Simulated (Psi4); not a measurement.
# IBr (iodine monobromide): HF/def2-TZVP (core potential), part 2 of 2

Psi4 1.11. Earlier steps stand in the parts before.

**3. The distorted shape at the same level**

The input, bri.dat:

```
memory 2.2 GB

molecule {
  0 1
  Br
  I 1 5.4202
  symmetry c1
  no_reorient
  no_com
}

set {
  reference rhf
  puream true
  e_convergence 1e-09
  d_convergence 1e-06
  scf_type pk
  level_shift 0.3
  level_shift_cutoff 1e-09
  maxiter 150
}

e_tot, wfn = gradient('scf/def2-TZVP', return_wfn=True)
oeprop(wfn, 'LOWDIN_CHARGES', 'QUADRUPOLE', 'MAYER_INDICES')
```

On the command line:

```bash
$ psi4 -n 1 bri.dat bri.out
```

bri.out:

```text
Psi4 1.11 release

gradient() will perform analytic gradient computation.

   => Loading Basis Set <=

    Name: DEF2-TZVP
    Role: ORBITAL
    Keyword: BASIS

    !!!  WARNING: ECP capability is in beta. Please check occupations closely.  !!!

         ---------------------------------------------------------
                                   SCF
                              RHF Reference
                        1 Threads,   2098 MiB Core
         ---------------------------------------------------------

  ==> Geometry <==

    Molecular point group: c1
    Full point group: C_inf_v

    Geometry (in Angstrom), charge = 0, multiplicity = 1:

       Center              X                  Y                   Z               Mass
    ------------   -----------------  -----------------  -----------------  -----------------
         BR           0.000000000000     0.000000000000    -3.341940673453    78.918337600000
         I            0.000000000000     0.000000000000     2.078259326547   126.904471900000

  Running in c1 symmetry.

  Rotational constants: A = ************  B =      0.01179  C =      0.01179 [cm^-1]
  Rotational constants: A = ************  B =    353.52915  C =    353.52915 [MHz]
  Nuclear repulsion =   85.426747968017779

  Charge       = 0
  Multiplicity = 1
  Electrons    = 60
  Nalpha       = 30
  Nbeta        = 30

  ==> Algorithm <==

  SCF Algorithm Type is PK.
  DIIS enabled.
  MOM disabled.
  Fractional occupation disabled.
  Guess Type is SAD.
  Energy threshold   = 1.00e-09
  Density threshold  = 1.00e-06
  Integral threshold = 1.00e-12

  ==> Primary Basis <==

  Basis Set: DEF2-TZVP
    Blend: DEF2-TZVP
    Number of shells: 32
    Number of basis functions: 98
    Number of Cartesian functions: 114
    Spherical Harmonics?: true
    Max angular momentum: 3

  Core potential: DEF2-TZVP
    Number of shells: 4
    Number of ECP primitives: 29
    Number of ECP core electrons: 28
    Max angular momentum: 3

  ==> Integral Setup <==

  Using in-core PK algorithm.
   Calculation information:
      Number of atoms:                   2
      Number of AO shells:              32
      Number of primitives:             70
      Number of atomic orbitals:       114
      Number of basis functions:        98

      Integral cutoff                 1.00e-12
      Number of threads:                 1

  Performing in-core PK
  Using 23537052 doubles for integral storage.
  We computed 75218 shell quartets total.
  Whereas there are 139656 unique shell quartets.

  ==> DiskJK: Disk-Based J/K Matrices <==

    J tasked:                  Yes
    K tasked:                  Yes
    wK tasked:                  No
    Memory [MiB]:             1573
    Schwarz Cutoff:          1E-12

  Minimum eigenvalue in the overlap matrix is 5.7538242940E-03.
  Reciprocal condition number of the overlap matrix is 1.6214339017E-03.
    Using symmetric orthogonalization.

  ==> Pre-Iterations <==

  SCF Guess: Superposition of Atomic Densities via on-the-fly atomic UHF (no occupation information).

   -------------------------
    Irrep   Nso     Nmo
   -------------------------
     A         98      98
   -------------------------
    Total      98      98
   -------------------------

  ==> Iterations <==

                        Total Energy        Delta E     RMS |[F,P]|

   @RHF iter SAD: -2863.84460837426559   -2.86384e+03   0.00000e+00
   @RHF iter   1: -2868.46882499125059   -4.62422e+00   1.37289e-02 ADIIS/DIIS/SHIFT
   @RHF iter   2: -2868.77518610952393   -3.06361e-01   6.44907e-03 ADIIS/DIIS/SHIFT
   @RHF iter   3: -2868.82764557376004   -5.24595e-02   7.87309e-04 ADIIS/DIIS/SHIFT
   @RHF iter   4: -2868.84601319578951   -1.83676e-02   6.71356e-04 ADIIS/DIIS/SHIFT
   @RHF iter   5: -2868.86390915613447   -1.78960e-02   8.53588e-04 ADIIS/DIIS/SHIFT
   @RHF iter   6: -2868.87351981641177   -9.61066e-03   1.18523e-03 ADIIS/DIIS/SHIFT
   @RHF iter   7: -2868.86557758513845    7.94223e-03   1.93718e-03 ADIIS/DIIS/SHIFT
   @RHF iter   8: -2868.85871153668268    6.86605e-03   2.23419e-03 ADIIS/DIIS/SHIFT
   @RHF iter   9: -2868.85026227892013    8.44926e-03   2.44173e-03 ADIIS/DIIS/SHIFT
[... 46 lines of further cycles ...]
   @RHF iter  56: -2868.89362985286789   -2.77441e-09   2.04126e-07 DIIS/SHIFT
   @RHF iter  57: -2868.89362986726155   -1.43937e-08   5.15116e-07 DIIS/SHIFT
   @RHF iter  58: -2868.89362988290395   -1.56424e-08   8.29861e-07 DIIS/SHIFT
   @RHF iter  59: -2868.89362989048914   -7.58519e-09   2.92134e-07 DIIS/SHIFT
   @RHF iter  60: -2868.89362989290748   -2.41835e-09   1.53987e-07 DIIS/SHIFT
   @RHF iter  61: -2868.89362990147583   -8.56835e-09   7.28220e-07 DIIS/SHIFT
   @RHF iter  62: -2868.89362990744121   -5.96538e-09   5.72292e-07 DIIS/SHIFT
   @RHF iter  63: -2868.89362991066764   -3.22643e-09   3.56254e-07 DIIS/SHIFT
   @RHF iter  64: -2868.89362991187272   -1.20508e-09   2.64319e-07 DIIS/SHIFT
   @RHF iter  65: -2868.89362991249800   -6.25278e-10   1.59921e-07 DIIS/SHIFT
  Energy and wave function converged.

  ==> Post-Iterations <==

    Orbital Energies [Eh]
    ---------------------

    Doubly Occupied:

       1A   -490.038844     2A    -65.180142     3A    -58.535896
       4A    -58.533472     5A    -58.533472     6A     -9.852036
       7A     -7.808920     8A     -7.465629     9A     -7.455373
      10A     -7.455373    11A     -5.667614    12A     -5.650798
      13A     -5.650798    14A     -3.208497    15A     -3.204229
      16A     -3.204229    17A     -3.191487    18A     -3.191487
      19A     -2.362397    20A     -2.356267    21A     -2.356267
      22A     -2.338108    23A     -2.338108    24A     -0.971091
      25A     -0.913989    26A     -0.427441    27A     -0.427441
      28A     -0.422617    29A     -0.422617    30A     -0.324293

    Virtual:

      31A      0.086421    32A      0.534610    33A      0.546125
      34A      0.546125    35A      0.607801    36A      0.616213
      37A      0.616213    38A      0.623289    39A      0.623289
      40A      0.681587    41A      0.681587    42A      0.693836
      43A      0.733647    44A      0.762611    45A      0.762611
      46A      0.767646    47A      0.768780    48A      0.768780
      49A      0.982268    50A      1.347917    51A      1.351648
      52A      1.351648    53A      1.363150    54A      1.363150
      55A      1.382781    56A      1.382781    57A      1.625142
      58A      1.635391    59A      1.635391    60A      1.864084
      61A      1.872788    62A      1.872788    63A      1.881149
      64A      1.881149    65A      1.885286    66A      1.889996
      67A      1.889996    68A      1.896067    69A      1.896067
      70A      2.090253    71A      2.093704    72A      2.093704
      73A      2.104365    74A      2.104365    75A      2.122331
      76A      2.122331    77A      2.174625    78A      2.175995
      79A      2.175995    80A      3.693616    81A      3.697227
      82A      3.697227    83A      3.708097    84A      3.708097
      85A      3.726012    86A      3.726012    87A      4.648599
      88A      4.703474    89A      4.708340    90A      4.708340
      91A      4.730975    92A      4.730975    93A      7.811785
      94A     35.409993    95A     35.413366    96A     35.413366
      97A     43.449270    98A    118.840909

    Final Occupation by Irrep:
              A
    DOCC [    30 ]
    NA   [    30 ]
    NB   [    30 ]

  @RHF Final Energy: -2868.89362991249800

   => Energetics <=

    Nuclear Repulsion Energy =             85.4267479680177786
    One-Electron Energy =               -4269.6628802595396337
    Two-Electron Energy =                1315.3425023790241539
    Total Energy =                      -2868.8936299124979996

Computation Completed

Properties will be evaluated at   0.000000,   0.000000,   0.000000 [a0]

Properties computed using the SCF density matrix

 Multipole Moments:

 ------------------------------------------------------------------------------------
     Multipole            Electronic (a.u.)      Nuclear  (a.u.)        Total (a.u.)
 ------------------------------------------------------------------------------------

 L = 1.  Multiply by 2.5417464519 to convert [e a0] to [Debye]
 Dipole X            :         -0.0000059            0.0000000           -0.0000059
 Dipole Y            :         -0.0000003            0.0000000           -0.0000003
 Dipole Z            :        124.2487825         -122.8538174            1.3949651
 Magnitude           :                                                    1.3949651

 ------------------------------------------------------------------------------------

	total time  =          4 seconds =       0.07 minutes

         ------------------------------------------------------------
                                   SCF GRAD
         ------------------------------------------------------------

  ==> Geometry <==

    Molecular point group: c1
    Full point group: C_inf_v

    Geometry (in Angstrom), charge = 0, multiplicity = 1:

       Center              X                  Y                   Z               Mass
    ------------   -----------------  -----------------  -----------------  -----------------
         BR           0.000000000000     0.000000000000    -3.341940673453    78.918337600000
         I            0.000000000000     0.000000000000     2.078259326547   126.904471900000

  Nuclear repulsion =   85.426747968017779

  ==> Basis Set <==

  Basis Set: DEF2-TZVP
    Blend: DEF2-TZVP
    Number of shells: 32
    Number of basis functions: 98
    Number of Cartesian functions: 114
    Spherical Harmonics?: true
    Max angular momentum: 3

  Core potential: DEF2-TZVP
    Number of shells: 4
    Number of ECP primitives: 29
    Number of ECP core electrons: 28
    Max angular momentum: 3

  ==> DirectJKGrad: Integral-Direct SCF Gradients <==

    Gradient:                    1
    J tasked:                  Yes
    K tasked:                  Yes
    wK tasked:                  No
    Integrals threads:           1
    Schwarz Cutoff:          1E-12

  -Total Gradient:
     Atom            X                  Y                   Z
    ------   -----------------  -----------------  -----------------
       1       -0.000000184982    -0.000000009612    -0.010347296057
       2        0.000000184982     0.000000009612     0.010347295753

	total time  =          4 seconds =       0.07 minutes

Properties will be evaluated at   0.000000,   0.000000,   0.000000 [a0]
OEProp: No title given, name of density matrix used for the following properties is 'SCF density'

 Multipole Moments:

 ------------------------------------------------------------------------------------
     Multipole            Electronic (a.u.)      Nuclear  (a.u.)        Total (a.u.)
 ------------------------------------------------------------------------------------

 L = 1.  Multiply by 2.5417464519 to convert [e a0] to [Debye]
 Dipole X            :         -0.0000059            0.0000000           -0.0000059
 Dipole Y            :         -0.0000003            0.0000000           -0.0000003
 Dipole Z            :        124.2487825         -122.8538174            1.3949651
 Magnitude           :                                                    1.3949651

 L = 2.  Multiply by 1.3450342976 to convert [e a0^2] to [Debye ang]
 Quadrupole XX       :        -35.1494799            0.0000000          -35.1494799
 Quadrupole XY       :          0.0000001            0.0000000            0.0000001
 Quadrupole XZ       :         -0.0003181            0.0000000           -0.0003181
 Quadrupole YY       :        -35.1494814            0.0000000          -35.1494814
 Quadrupole YZ       :         -0.0000165            0.0000000           -0.0000165
 Quadrupole ZZ       :      -1814.4983134         1781.5289188          -32.9693946
 Traceless XX        :        593.1162783         -593.8429729           -0.7266946
 Traceless YY        :        593.1162768         -593.8429729           -0.7266961
 Traceless ZZ        :      -1186.2325551         1187.6859458            1.4533907

 ------------------------------------------------------------------------------------
  Lowdin Charges: (a.u.)
   Center  Symbol    Alpha    Beta     Spin     Total
       1    BR    17.56807 17.56807  0.00000 -0.13614
       2     I    12.43193 12.43193  0.00000  0.13614

  Total alpha = 30.00000, Total beta = 30.00000, Total charge = -0.00000

  Mayer Bond Indices:

  Irrep: 1 Size: 2 x 2

                 1                   2

    1     0.00000000000000     0.98141385716288
    2     0.98141385716288     0.00000000000000

  Atomic Valences:

 #  #
 Irrep: 1
      1:    0.981413857162883
      2:    0.981413857162883

    Psi4 run time: 0:00:08.37
```

It took 9.3 s on 1 thread of Intel Xeon 6975P-C (Granite Rapids), shared host; peak memory 0.42 GiB.

**4. What came out**

What follows sums up all 2 parts.

At HF/def2-TZVP (core potential):

| quantity | value |
| --- | --- |
| first shape: total energy | -2869.08211 Eh |
| first shape: dipole moment | 0.85 D |
| first shape: HOMO energy | -10.27 eV |
| first shape: LUMO energy | -0.17 eV |
| first shape: HOMO–LUMO gap | 10.11 eV |
| first shape: largest force on an atom | 0.007 eV/Å |
| distorted shape: total energy | -2868.89363 Eh |
| distorted shape: dipole moment | 3.55 D |
| distorted shape: HOMO energy | -8.82 eV |
| distorted shape: largest force on an atom | 0.532 eV/Å |
| energy change with the Br1–I2 bond stretched from 2.464 to 5.420 Å | 5.129 eV |

**Reading.** One bond (distorted shape) is far stretched, which a spin-restricted single reference describes badly; a broken-symmetry solution may lie lower. With the Br1–I2 bond stretched from 2.464 to 5.420 Å the energy rises by 5.13 eV (495 kJ/mol). A restricted reference can't describe the breaking bond well at this length. Experiment gives 0.74 D for the dipole moment (NIST CCCBDB), so the computed value is 0.11 D (15 %) too high.
